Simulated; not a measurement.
**Si⁴⁺ in [Ne]: an all-electron calculation**

Wanted: eigenvalues, radial structure and energy terms of the silicon ion Si4+.

Method: non-relativistic Kohn-Sham, TPSS, spin-polarised, spherical densities, point nucleus. Code: a radial shooting solver on a logarithmic mesh, Libxc functionals.

### Step 1. The atom as given

- element: silicon (Z = 14)
- charge: +4
- electrons: 10
- configuration: [Ne]

The outer shells:

Si⁴⁺
```
[He] core
2s [↑↓]
2p [↑↓][↑↓][↑↓]
```

### Step 2. Self-consistent calculation

Settings of this run:

```text
Z 14
configuration [Ne]
relativity non-relativistic
functional tpss,tpss
spin polarised
nucleus point
```

Command:

```sh
python run_ks.py task.json out
```

All runs below come from this command, one after another.

**Question.** What will this run give?

The runs gave:

| quantity | value |
| --- | --- |
| total energy | -285.61002 hartree |
| exchange-correlation share of it | 6.87 % |
| −T/E | 0.9987 |
| highest occupied level | 2p, -149.00 eV |
| most extended occupied level | 2s up, <r> = 0.565 bohr |
| radius at density 0.001 e/bohr³ | 1.79 bohr |
| maxima of the radial density | 2 |
| ionisation energy, NIST | 166.77 (exp.) eV |

2 principal shells are occupied and 2 maxima appear in the radial density. The ratio −T/E is 0.9987; for a non-relativistic Coulomb system it is 1 up to the kinetic part of correlation. Minus the highest eigenvalue, 149.00 eV, is 89 % of the tabulated ionisation energy (166.77 eV); the potential of a semilocal functional falls off too fast, so its top eigenvalue is too shallow. 

**Sources of the measured values.**

NIST reports: ionisation energy of Si⁴⁺ 166.767 eV.

The run behind this took 0.1 s of wall time on one thread (processor not recorded).
